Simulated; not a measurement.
# LiY7: what a guessed cell relaxes into, part 4 of 4

Where does this trial cell of LiY7 go when cell and atoms are let free?

DFT PBE, scalar-relativistic, plane waves, PAW. Earlier steps stand in the parts before.

**5. Variant: ecutwfc 250 eV**

Contents of input.yaml:

```yaml
crystal:
  lattice:
    - [0.0, 4.988531891, 4.988531891]
    - [4.988531891, 0.0, 4.988531891]
    - [4.988531891, 4.988531891, 0.0]
  atoms:
    - { symbol: Li, position: [0.0, 0.0, 0.0] }
    - { symbol: "Y", position: [0.5, 0.0, 0.0] }
    - { symbol: "Y", position: [0.0, 0.5, 0.5] }
    - { symbol: "Y", position: [0.0, 0.5, 0.0] }
    - { symbol: "Y", position: [0.5, 0.0, 0.5] }
    - { symbol: "Y", position: [0.0, 0.0, 0.5] }
    - { symbol: "Y", position: [0.5, 0.5, 0.0] }
    - { symbol: "Y", position: [0.5, 0.5, 0.5] }
basis:
  ecutwfc: "250 eV"
kpoints:
  mp_grid: { grid: [8, 8, 8] }
hamiltonian:
  xc: pbe
scf:
  occupations: { method: gaussian, width: 0.1 }
output:
  forces: true
  eigenvalues: true
  stress: true
relax:
  adjacent_minimum: "off"
  f_tol: 0.01
  max_steps: 80
  cell: { stress_tol: 0.05 }
```

Command:

```
$ dft run input.yaml --threads 1 --pin off --max-ram 2560MiB --backend cpu --events-out ev --progress --plain --runs-dir out
```

Standard output:

```text
Warning: basis.ecutwfc = 250 eV is below the records' recommended 420 eV, and the density's cutoff is lower with it unless basis.ecutrho_ratio is high enough to keep the records' density cutoff: compare with a run at a higher cutoff
Warning: RAYON_NUM_THREADS=1 ignored (pool sized by the plan → 1); use --threads N
The last accepted step is kept in <dir> (removed where the run ends without a failure and the disk answers)
Engine: dft, x86_64-unknown-linux-gnu
Pseudopotentials: kind: paw
Pseudopotential: Li, paw, valence charge 3, recommended cutoff 420 eV (normal), Li.paw
Pseudopotential: Y, paw, valence charge 11, recommended cutoff 420 eV (normal), Y.paw
Functional definition: PBE
  parameter kappa = 0.804
  parameter beta = 0.06672455060314922
  exchange = pbe_x(kappa = kappa, mu = beta*pi^2/3)
  correlation = pbe_c(beta = beta)
Crystal: 8 atoms, lattice volume = 248.284 Å³
Basis set: ecut = 250 eV, 2229 PW (Γ), exchange–correlation on 80×80×80 points (8 copies of the dense FFT grid, shifted against one another)
Bands: 48, of which v1, the nominal top of the filled ones, is band 40 counted from 1 (39 counted from 0)
Symmetry: 48 space group operations
Space group: Fm-3m (ITA 225), of the structure as read, at distance tolerance 6.3e-5 Å
k-points: 29 of 512
Non-local potential: Li, projectors of the file, l = 0: 3, l = 1: 2, l = 2: 1
Non-local potential: Y, projectors of the file, l = 0: 3, l = 1: 2, l = 2: 2, l = 3: 1
PAW form: soft (Blöchl's): semilocal exchange-correlation on the pseudo side does not see the compensation charge
PAW one-centre angular grid: Li, 110 points (default); XC on 64 Gauss nodes
PAW one-centre angular grid: Y, 590 points (default); XC on 64 Gauss nodes
Initial density: superposition of atomic densities (neutral atoms: chi_scale 0, normalization atom), corrected by the library's trained network
Initial wavefunctions: pseudopotential atomic-orbital guess
Functional: x = pbe(κ = 0.804, μ = 0.2195149727645171), c = pbe(β = 0.06672455060314922)
SCF iter   1: F=—  HF=-27144.042951 eV  |F-HF|=—  |Δ(HF+E_count)|=         —  Δρ=4.58e-3  dr2=4.47e-2  ethr=1.77e-3  ⟨swp⟩=5.4  Hψ=4900  notcnv=0
preconditioner: auto → Kerker (q_TF=auto, 2.259 Å⁻¹)  [metal: Δε(μ)=0.044 eV  Ē_g=1.921 eV  σ=0.100 eV  W_gap=0.24  n_scr=58 (ndim 8)  ℏωp=11.1 eV  f_vac=0.000  D(μ)=8.59/eV (n_scr^D=58)]
SCF iter   2: F=—  HF=-27144.044976 eV  |F-HF|=—  |Δ(HF+E_count)|=   2.03e-3  Δρ=2.38e-3  dr2=1.33e-2  ethr=5.59e-5  ⟨swp⟩=1.3  Hψ=1657  notcnv=0
SCF iter   3: F=—  HF=-27144.043315 eV  |F-HF|=—  |Δ(HF+E_count)|=   1.66e-3  Δρ=3.93e-4  dr2=1.16e-3  ethr=1.66e-5  ⟨swp⟩=3.2  Hψ=2641  notcnv=0
SCF iter   4: F=—  HF=-27144.043097 eV  |F-HF|=—  |Δ(HF+E_count)|=   2.18e-4  Δρ=1.52e-4  dr2=1.37e-4  ethr=1.45e-6  ⟨swp⟩=2.0  Hψ=1605  notcnv=0
SCF iter   5: F=—  HF=-27144.043065 eV  |F-HF|=—  |Δ(HF+E_count)|=   3.20e-5  Δρ=3.59e-5  dr2=6.69e-6  ethr=1.72e-7  ⟨swp⟩=2.0  Hψ=1663  notcnv=0
SCF iter   6: F=—  HF=-27144.043006 eV  |F-HF|=—  |Δ(HF+E_count)|=   5.88e-5  Δρ=1.26e-5  dr2=1.05e-6  ethr=8.37e-9  ⟨swp⟩=2.2  Hψ=1739  notcnv=0
SCF iter   7: F=-27144.043006 eV  HF=-27144.043006 eV  |F-HF|=2.60e-8  |Δ(HF+E_count)|=   3.03e-7  Δρ=3.45e-6  dr2=5.79e-8  ethr=1.25e-10  ⟨swp⟩=6.8  Hψ=5997  notcnv=0
SCF 1 converged in 7 iterations: F = -27144.043006 eV  dr2 = 5.79e-8
relax step   1: F+E_penalty+E_count = -27144.04300609 eV  Δ(F+E_penalty+E_count) = +0.000e0 eV  max|allowed force component| = 1.295e-28 eV/Å  Δτ_max = 0.0000 Å  P = +0.220 GPa  Ω = 248.284 Å³  (7 SCF iters, dr2 threshold 1.00e-7 eV, accepted)
Crystal: 8 atoms, lattice volume = 250.067 Å³
Initial density: handed on by an earlier stage of this run
Initial wavefunctions: those handed on with the density
iter 1 solved again at ethr=8.77e-8 eV; its pass at ethr=3.10e-3 eV (dr2=7.02e-5 eV) is discarded
SCF iter   1: F=—  HF=-27144.011828 eV  |F-HF|=—  |Δ(HF+E_count)|=         —  Δρ=1.35e-4  dr2=5.65e-5  ethr=8.77e-8  ⟨swp⟩=2.8  Hψ=6556  notcnv=0
preconditioner: auto → Kerker (q_TF=auto, 2.256 Å⁻¹)  [metal: Δε(μ)=0.039 eV  Ē_g=1.917 eV  σ=0.100 eV  W_gap=0.22  n_scr=58 (ndim 8)  ℏωp=11.0 eV  f_vac=0.000  D(μ)=8.98/eV (n_scr^D=64)]
SCF iter   2: F=—  HF=-27144.011766 eV  |F-HF|=—  |Δ(HF+E_count)|=   6.25e-5  Δρ=7.89e-5  dr2=1.93e-5  ethr=7.07e-8  ⟨swp⟩=1.9  Hψ=1424  notcnv=0
SCF iter   3: F=—  HF=-27144.011766 eV  |F-HF|=—  |Δ(HF+E_count)|=   2.73e-8  Δρ=1.21e-5  dr2=8.17e-7  ethr=2.41e-8  ⟨swp⟩=2.0  Hψ=1636  notcnv=0
SCF iter   4: F=-27144.011766 eV  HF=-27144.011766 eV  |F-HF|=1.07e-9  |Δ(HF+E_count)|=   9.17e-8  Δρ=2.61e-6  dr2=1.43e-8  ethr=1.51e-10  ⟨swp⟩=4.1  Hψ=4146  notcnv=0
SCF 2 converged in 4 iterations: F = -27144.011766 eV  dr2 = 1.43e-8
relax step   2: F+E_penalty+E_count = -27144.01176553 eV  Δ(F+E_penalty+E_count) = +3.124e-2 eV  max|allowed force component| = 1.615e-29 eV/Å  Δτ_max = 0.0000 Å  P = -0.167 GPa  Ω = 250.067 Å³  energy of the carried Pulay correction = -3.153e-2 eV  (4 SCF iters, dr2 threshold 1.21e-7 eV, accepted)
Crystal: 8 atoms, lattice volume = 249.293 Å³
iter 1 solved again at ethr=1.59e-8 eV; its pass at ethr=3.10e-3 eV (dr2=1.27e-5 eV) is discarded
SCF iter   1: F=—  HF=-27144.025891 eV  |F-HF|=—  |Δ(HF+E_count)|=         —  Δρ=5.99e-5  dr2=1.07e-5  ethr=1.59e-8  ⟨swp⟩=2.8  Hψ=6315  notcnv=0
preconditioner: auto → Kerker (q_TF=auto, 2.257 Å⁻¹)  [metal: Δε(μ)=0.040 eV  Ē_g=1.920 eV  σ=0.100 eV  W_gap=0.22  n_scr=58 (ndim 8)  ℏωp=11.0 eV  f_vac=0.000  D(μ)=8.89/eV (n_scr^D=64)]
SCF iter   2: F=—  HF=-27144.025831 eV  |F-HF|=—  |Δ(HF+E_count)|=   6.07e-5  Δρ=3.47e-5  dr2=3.45e-6  ethr=1.33e-8  ⟨swp⟩=2.0  Hψ=1443  notcnv=0
SCF iter   3: F=—  HF=-27144.025831 eV  |F-HF|=—  |Δ(HF+E_count)|=   5.62e-8  Δρ=5.26e-6  dr2=1.57e-7  ethr=4.32e-9  ⟨swp⟩=2.0  Hψ=1640  notcnv=0
SCF iter   4: F=-27144.025831 eV  HF=-27144.025831 eV  |F-HF|=3.35e-10  |Δ(HF+E_count)|=   1.75e-8  Δρ=1.13e-6  dr2=2.66e-9  ethr=8.74e-11  ⟨swp⟩=4.0  Hψ=3901  notcnv=0
SCF 3 converged in 4 iterations: F = -27144.025831 eV  dr2 = 2.66e-9
relax step   3: F+E_penalty+E_count = -27144.02583064 eV  Δ(F+E_penalty+E_count) = -1.407e-2 eV  max|allowed force component| = 2.907e-29 eV/Å  Δτ_max = 0.0000 Å  P = -0.000 GPa  Ω = 249.293 Å³  energy of the carried Pulay correction = -1.787e-2 eV  (4 SCF iters, dr2 threshold 7.00e-8 eV, accepted)
Initial wavefunctions: pseudopotential atomic-orbital guess (no wavefunctions were taken with the density)
iter 1 solved again at ethr=1.54e-6 eV; its pass at ethr=3.10e-3 eV (dr2=1.23e-3 eV) is discarded
SCF iter   1: F=—  HF=-27144.044624 eV  |F-HF|=—  |Δ(HF+E_count)|=         —  Δρ=8.72e-5  dr2=7.05e-6  ethr=1.54e-6  ⟨swp⟩=4.6  Hψ=9293  notcnv=0
preconditioner: auto → Kerker (q_TF=auto, 2.257 Å⁻¹)  [metal: Δε(μ)=0.040 eV  Ē_g=1.920 eV  σ=0.100 eV  W_gap=0.22  n_scr=58 (ndim 8)  ℏωp=11.0 eV  f_vac=0.000  D(μ)=8.88/eV (n_scr^D=64)]
SCF iter   2: F=—  HF=-27144.044561 eV  |F-HF|=—  |Δ(HF+E_count)|=   6.28e-5  Δρ=4.33e-5  dr2=1.58e-6  ethr=8.81e-9  ⟨swp⟩=2.6  Hψ=2548  notcnv=0
SCF iter   3: F=—  HF=-27144.044561 eV  |F-HF|=—  |Δ(HF+E_count)|=   3.23e-7  Δρ=3.36e-6  dr2=1.24e-8  ethr=1.97e-9  ⟨swp⟩=2.0  Hψ=2369  notcnv=0
SCF iter   4: F=—  HF=-27144.044561 eV  |F-HF|=—  |Δ(HF+E_count)|=   1.50e-8  Δρ=7.73e-7  dr2=1.26e-9  ethr=1.55e-11  ⟨swp⟩=2.1  Hψ=2543  notcnv=0
SCF iter   5: F=—  HF=-27144.044561 eV  |F-HF|=—  |Δ(HF+E_count)|=  3.64e-10  Δρ=1.64e-7  dr2=1.06e-10  ethr=1.57e-12  ⟨swp⟩=2.0  Hψ=1701  notcnv=0
SCF iter   6: F=-27144.044561 eV  HF=-27144.044561 eV  |F-HF|=2.18e-11  |Δ(HF+E_count)|=  2.91e-11  Δρ=4.34e-8  dr2=8.46e-12  ethr=1.00e-12  ⟨swp⟩=4.4  Hψ=3924  notcnv=0
SCF 4 converged in 6 iterations: F = -27144.044561 eV  dr2 = 8.46e-12
relax step   4: F+E_penalty+E_count = -27144.04456112 eV  Δ(F+E_penalty+E_count) = -1.873e-2 eV  max|allowed force component| = 2.768e-29 eV/Å  Δτ_max = 0.0000 Å  P = +0.071 GPa  Ω = 249.293 Å³  stress off target by 7.07e-2 GPa  SCF on the basis re-selected at this cell (its energy is not comparable with the rows above)  (6 SCF iters)
basis re-selected at this cell: Δ(F+E_penalty+E_count) = -1.873e-2 eV, ΔP = +0.071 GPa vs the last step (what re-selecting the basis moved, of the pressure what is left beyond the Pulay correction that the steps carried, after the strain that the cell walked since its last selection, with what the two solves' SCF thresholds leave and, on support functions, any second-order correction that the steps lacked; it is no measure of the basis error at this ecutwfc). This SCF's stress stands 7.07e-2 GPa from its target on what of the cell is left free (relax.cell.stress_tol is 5.00e-2 GPa) and its largest allowed force component is 2.77e-29 eV/Å (relax.f_tol is 1.00e-2 eV/Å): not within both, so this SCF does not close the relaxation
Crystal: 8 atoms, lattice volume = 249.619 Å³
iter 1 solved again at ethr=2.79e-9 eV; its pass at ethr=3.10e-3 eV (dr2=2.23e-6 eV) is discarded
SCF iter   1: F=—  HF=-27144.038942 eV  |F-HF|=—  |Δ(HF+E_count)|=         —  Δρ=2.45e-5  dr2=1.81e-6  ethr=2.79e-9  ⟨swp⟩=2.8  Hψ=6317  notcnv=0
preconditioner: auto → Kerker (q_TF=auto, 2.257 Å⁻¹)  [metal: Δε(μ)=0.039 eV  Ē_g=1.919 eV  σ=0.100 eV  W_gap=0.22  n_scr=58 (ndim 8)  ℏωp=11.0 eV  f_vac=0.000  D(μ)=8.92/eV (n_scr^D=64)]
SCF iter   2: F=—  HF=-27144.038881 eV  |F-HF|=—  |Δ(HF+E_count)|=   6.07e-5  Δρ=1.43e-5  dr2=6.58e-7  ethr=2.26e-9  ⟨swp⟩=2.0  Hψ=2505  notcnv=0
SCF iter   3: F=—  HF=-27144.038881 eV  |F-HF|=—  |Δ(HF+E_count)|=   7.06e-9  Δρ=2.17e-6  dr2=2.47e-8  ethr=8.22e-10  ⟨swp⟩=2.0  Hψ=1638  notcnv=0
SCF iter   4: F=-27144.038881 eV  HF=-27144.038881 eV  |F-HF|=1.09e-10  |Δ(HF+E_count)|=   2.13e-9  Δρ=4.45e-7  dr2=5.44e-10  ethr=1.56e-11  ⟨swp⟩=4.0  Hψ=3874  notcnv=0
SCF 5 converged in 4 iterations: F = -27144.038881 eV  dr2 = 5.44e-10
relax step   5: F+E_penalty+E_count = -27144.03888081 eV  Δ(F+E_penalty+E_count) = +5.680e-3 eV  max|allowed force component| = 1.097e-28 eV/Å  Δτ_max = 0.0000 Å  P = +0.012 GPa  Ω = 249.619 Å³  energy of the carried Pulay correction = -5.764e-3 eV  (4 SCF iters, dr2 threshold 1.25e-8 eV, accepted)
iter 1 solved again at ethr=1.49e-6 eV; its pass at ethr=3.10e-3 eV (dr2=1.19e-3 eV) is discarded
SCF iter   1: F=—  HF=-27144.042420 eV  |F-HF|=—  |Δ(HF+E_count)|=         —  Δρ=9.18e-5  dr2=9.73e-7  ethr=1.49e-6  ⟨swp⟩=4.7  Hψ=9456  notcnv=0
eigensolver tolerance schedule: the retry pair's looser diagonalisation over-reported the residual by 1222.56 of it (diagonalisation noise at 1.42 of the residual, at the tolerance the schedule requests for it); recorded, not acted on — ethr = c·dr2/N_el stays at c = 1.0e-1
preconditioner: auto → Kerker (q_TF=auto, 2.257 Å⁻¹)  [metal: Δε(μ)=0.039 eV  Ē_g=1.919 eV  σ=0.100 eV  W_gap=0.22  n_scr=58 (ndim 8)  ℏωp=11.0 eV  f_vac=0.000  D(μ)=8.91/eV (n_scr^D=64)]
SCF iter   2: F=—  HF=-27144.042411 eV  |F-HF|=—  |Δ(HF+E_count)|=   9.26e-6  Δρ=4.67e-5  dr2=2.39e-7  ethr=1.22e-9  ⟨swp⟩=2.1  Hψ=2563  notcnv=0
SCF iter   3: F=—  HF=-27144.042428 eV  |F-HF|=—  |Δ(HF+E_count)|=   1.75e-5  Δρ=1.56e-6  dr2=6.62e-9  ethr=2.99e-10  ⟨swp⟩=3.0  Hψ=2713  notcnv=0
SCF iter   4: F=—  HF=-27144.042428 eV  |F-HF|=—  |Δ(HF+E_count)|=   1.19e-8  Δρ=6.50e-7  dr2=2.02e-9  ethr=8.27e-12  ⟨swp⟩=1.9  Hψ=1439  notcnv=0
SCF iter   5: F=—  HF=-27144.042428 eV  |F-HF|=—  |Δ(HF+E_count)|=  9.17e-10  Δρ=1.72e-7  dr2=2.87e-10  ethr=2.53e-12  ⟨swp⟩=2.0  Hψ=1561  notcnv=0
SCF iter   6: F=-27144.042428 eV  HF=-27144.042428 eV  |F-HF|=2.18e-11  |Δ(HF+E_count)|=  4.73e-11  Δρ=5.08e-8  dr2=2.45e-11  ethr=1.00e-12  ⟨swp⟩=4.7  Hψ=4011  notcnv=0
SCF 6 converged in 6 iterations: F = -27144.042428 eV  dr2 = 2.45e-11
relax step   6: F+E_penalty+E_count = -27144.04242847 eV  Δ(F+E_penalty+E_count) = -3.548e-3 eV  max|allowed force component| = 2.192e-28 eV/Å  Δτ_max = 0.0000 Å  P = +0.023 GPa  Ω = 249.619 Å³  stress off target by 2.33e-2 GPa  SCF on the basis re-selected at this cell (its energy is not comparable with the rows above)  (6 SCF iters)
basis re-selected at this cell: Δ(F+E_penalty+E_count) = -3.548e-3 eV, ΔP = +0.011 GPa vs the last step (what re-selecting the basis moved, of the pressure what is left beyond the Pulay correction that the steps carried, after the strain that the cell walked since its last selection, with what the two solves' SCF thresholds leave and, on support functions, any second-order correction that the steps lacked; it is no measure of the basis error at this ecutwfc). This SCF's stress stands 2.33e-2 GPa from its target on what of the cell is left free (relax.cell.stress_tol is 5.00e-2 GPa) and its largest allowed force component is 2.19e-28 eV/Å (relax.f_tol is 1.00e-2 eV/Å): within both
SCF converged after 6 iterations
Free energy (F): -27144.042428 eV
Harris-Foulkes:  -27144.042428 eV  (|F-HF|=2.18e-11)
Internal energy: -27143.997874 eV  (E = F + TS)
E sigma→0 (E₀):  -27144.020151 eV
Entropy (-TS):   -0.044555 eV (-5.569 meV/atom)
Fermi energy:    8.680774 eV
--- Per-component energies (eV) ---
  E_band       = -972.675287
  E_kinetic    = 2152.591790
  E_local      = -4652.589477  (includes V_loc(G=0)·N_el)
  E_nonlocal   = 318.781929
  E_hartree    = 1497.821035
  E_xc         = -1219.988793
  E_vxc        = -1402.120869  (∫ρ·V_xc dr)
  E_paw        = -19797.769239  (= ΣΔE_a)
  E_vpaw       = -384.980233  (= ΣTr[D̂ρ^β])
  E_aug_tail   = -0.000385  (compensation charges beyond the density's cutoff)
  E_ewald      = -5442.844733
  E_smearing   = -0.044555  (= −TS)
  E_closure    = 0.000000  (closes the sum)
  Σ components = -27144.042428   (vs F -27144.042428, Δ=0.00e0)
--- Forces (eV/Å), atoms counted from 1 ---
  atom   1  Li     0.00000000     0.00000000    -0.00000000
  atom   2  Y      0.00000000    -0.00000000     0.00000000
  atom   3  Y      0.00000000    -0.00000000    -0.00000000
  atom   4  Y      0.00000000     0.00000000     0.00000000
  atom   5  Y      0.00000000    -0.00000000     0.00000000
  atom   6  Y      0.00000000    -0.00000000    -0.00000000
  atom   7  Y      0.00000000    -0.00000000     0.00000000
  atom   8  Y      0.00000000     0.00000000    -0.00000000
  max |Σ_I F_I| component: 8.08e-28 eV/Å
--- Stress (GPa, compression-positive) ---
        0.023277      -0.000000      -0.000000
       -0.000000       0.023277      -0.000000
       -0.000000      -0.000000       0.023277
  P = ⅓ Tr σ = 0.0233 GPa (0.233 kbar)
--- Band table (eV; the first three rows and the last of 29) ---
  k-point 0: bands = ["-37.1244", "-34.0650", "-34.0105", "-34.0105", "-34.0105", "-33.9853", "-33.9853", "-33.6924", "-14.3640", "-14.2769", "-14.2769", "-14.2769", "-14.2273", "-14.2273", "-14.2273", "-13.9689", "-13.9689", "-13.9689", "-13.8294", "-13.8294", "-13.8294", "-13.8147", "-13.8147", "-13.8147", "-13.8072", "-13.8072", "-13.5830", "-13.5830", "-13.5830", "4.1033", "6.7769", "6.9040", "6.9040", "6.9040", "7.0258", "7.3408", "7.3408", "8.2167", "8.2167", "8.2167", "9.2371", "9.2371", "9.2371", "9.4320", "10.3150", "10.3150", "10.3150", "10.4021"]
  k-point 1: bands = ["-37.1235", "-34.0628", "-34.0125", "-34.0096", "-34.0096", "-33.9862", "-33.9862", "-33.6926", "-14.3501", "-14.2648", "-14.2648", "-14.2646", "-14.2229", "-14.2166", "-14.2166", "-13.9722", "-13.9722", "-13.9630", "-13.8429", "-13.8309", "-13.8309", "-13.8262", "-13.8262", "-13.8198", "-13.8099", "-13.8099", "-13.5996", "-13.5854", "-13.5854", "4.1998", "6.7931", "6.8788", "6.9819", "6.9819", "7.0815", "7.3817", "7.3817", "8.1952", "8.2696", "8.2696", "9.1895", "9.1923", "9.1923", "9.3510", "10.2761", "10.2761", "10.3082", "10.4025"]
  k-point 2: bands = ["-37.1244", "-34.0567", "-34.0182", "-34.0068", "-34.0068", "-33.9890", "-33.9890", "-33.6931", "-14.3189", "-14.2463", "-14.2340", "-14.2340", "-14.1991", "-14.1872", "-14.1872", "-13.9879", "-13.9879", "-13.9474", "-13.8862", "-13.8700", "-13.8700", "-13.8356", "-13.8308", "-13.8308", "-13.8120", "-13.8120", "-13.6427", "-13.5921", "-13.5921", "4.4782", "6.5271", "7.0453", "7.1750", "7.1750", "7.2478", "7.5119", "7.5119", "8.1870", "8.3935", "8.3935", "8.9349", "9.0921", "9.0921", "9.2839", "10.0478", "10.0968", "10.0968", "10.1847"]
  k-point 28: bands = ["-37.1252", "-34.0290", "-34.0290", "-34.0119", "-34.0108", "-33.9926", "-33.9926", "-33.6942", "-14.1704", "-14.1704", "-14.1633", "-14.1276", "-14.1152", "-14.0919", "-14.0646", "-14.0273", "-14.0273", "-14.0203", "-14.0203", "-14.0188", "-13.9026", "-13.9019", "-13.8786", "-13.8520", "-13.8320", "-13.8320", "-13.6603", "-13.6603", "-13.6234", "6.1497", "6.1497", "6.2229", "6.5536", "8.0341", "8.0445", "8.0445", "8.3294", "8.6519", "8.6519", "8.7987", "8.8642", "8.8849", "8.8849", "8.9534", "9.0025", "9.0327", "9.6516", "9.6516"]
--- Relaxed structure (4 steps of the walk, 4 accepted, 2 SCFs on fresh bases) ---
  F+E_penalty+E_count = -27144.04242847 eV   max|allowed force component| = 2.192e-28 eV/Å   (the final SCF, on the basis selected at the relaxed cell)
  cell:  # Å, volume = 249.6192 Å³
    - [-5.095372032895589e-34, 4.997460219611417, 4.997460219611417]
    - [4.997460219611417, -3.057223219737354e-34, 4.997460219611417]
    - [4.997460219611417, 4.997460219611417, -2.547686016447795e-34]
  atoms:
    - { symbol: Li, position: [9.362736358768898e-37, 6.597901376543713e-38, 1.5615033434931854e-36] }
    - { symbol: Y, position: [0.49999999999999994, 0.0, 0.0] }
    - { symbol: Y, position: [0.0, 0.49999999999999994, 0.4999999999999999] }
    - { symbol: Y, position: [0.0, 0.49999999999999994, 0.0] }
    - { symbol: Y, position: [0.49999999999999994, 0.0, 0.4999999999999999] }
    - { symbol: Y, position: [-9.139622067050107e-36, -9.139622067050107e-36, 0.49999999999999994] }
    - { symbol: Y, position: [0.49999999999999994, 0.49999999999999994, 0.0] }
    - { symbol: Y, position: [0.49999999999999994, 0.49999999999999994, 0.49999999999999994] }
```

Wall time 39 s (1 thread of AMD EPYC 7B13 (Zen 3), shared host); peak memory 0.48 GiB.

```csv
run,ending,energy change,pressure (GPa),gap (eV),force (eV/Å),cycles,time
step 4,converged,0,0.0,0.00,0.00,-,40 s
variant,converged,+71.6 meV/atom,0.0,0.00,0.00,-,39 s
```

Changing the cutoff moves the energy by +71.6 meV/atom, and the final volume goes from 249.99 to 249.62 Å³. The lower cutoff gives the higher energy: the smaller basis describes the state less well. The log warns that the cutoff is under what these potentials recommend, so the shift is basis error. The variant is not converged in its settings.

**6. Summary of results**

This closing draws on all 4 parts. Changes of volume or cell count from the first structure of part 1.

| quantity | value |
| --- | --- |
| symmetry at the end (tolerance 0.05 Å) | space group Fm-3m (No. 225) |
| conventional cell | a = 10.000 Å, b = 10.000 Å, c = 10.000 Å, α = 90.00°, β = 90.00°, γ = 90.00° |
| volume | 31.25 Å³/atom |
| energy over the elements | +0.10 eV/atom |
| gap on the mesh | none (metal) |

**Reading.** The space group Fm-3m (No. 225) is kept, and the volume per atom grows by 49.7 % from the first guess. With a positive formation energy it can't be a ground state. No finished test with a distortion of lower symmetry is shown, so the end may be a saddle point.
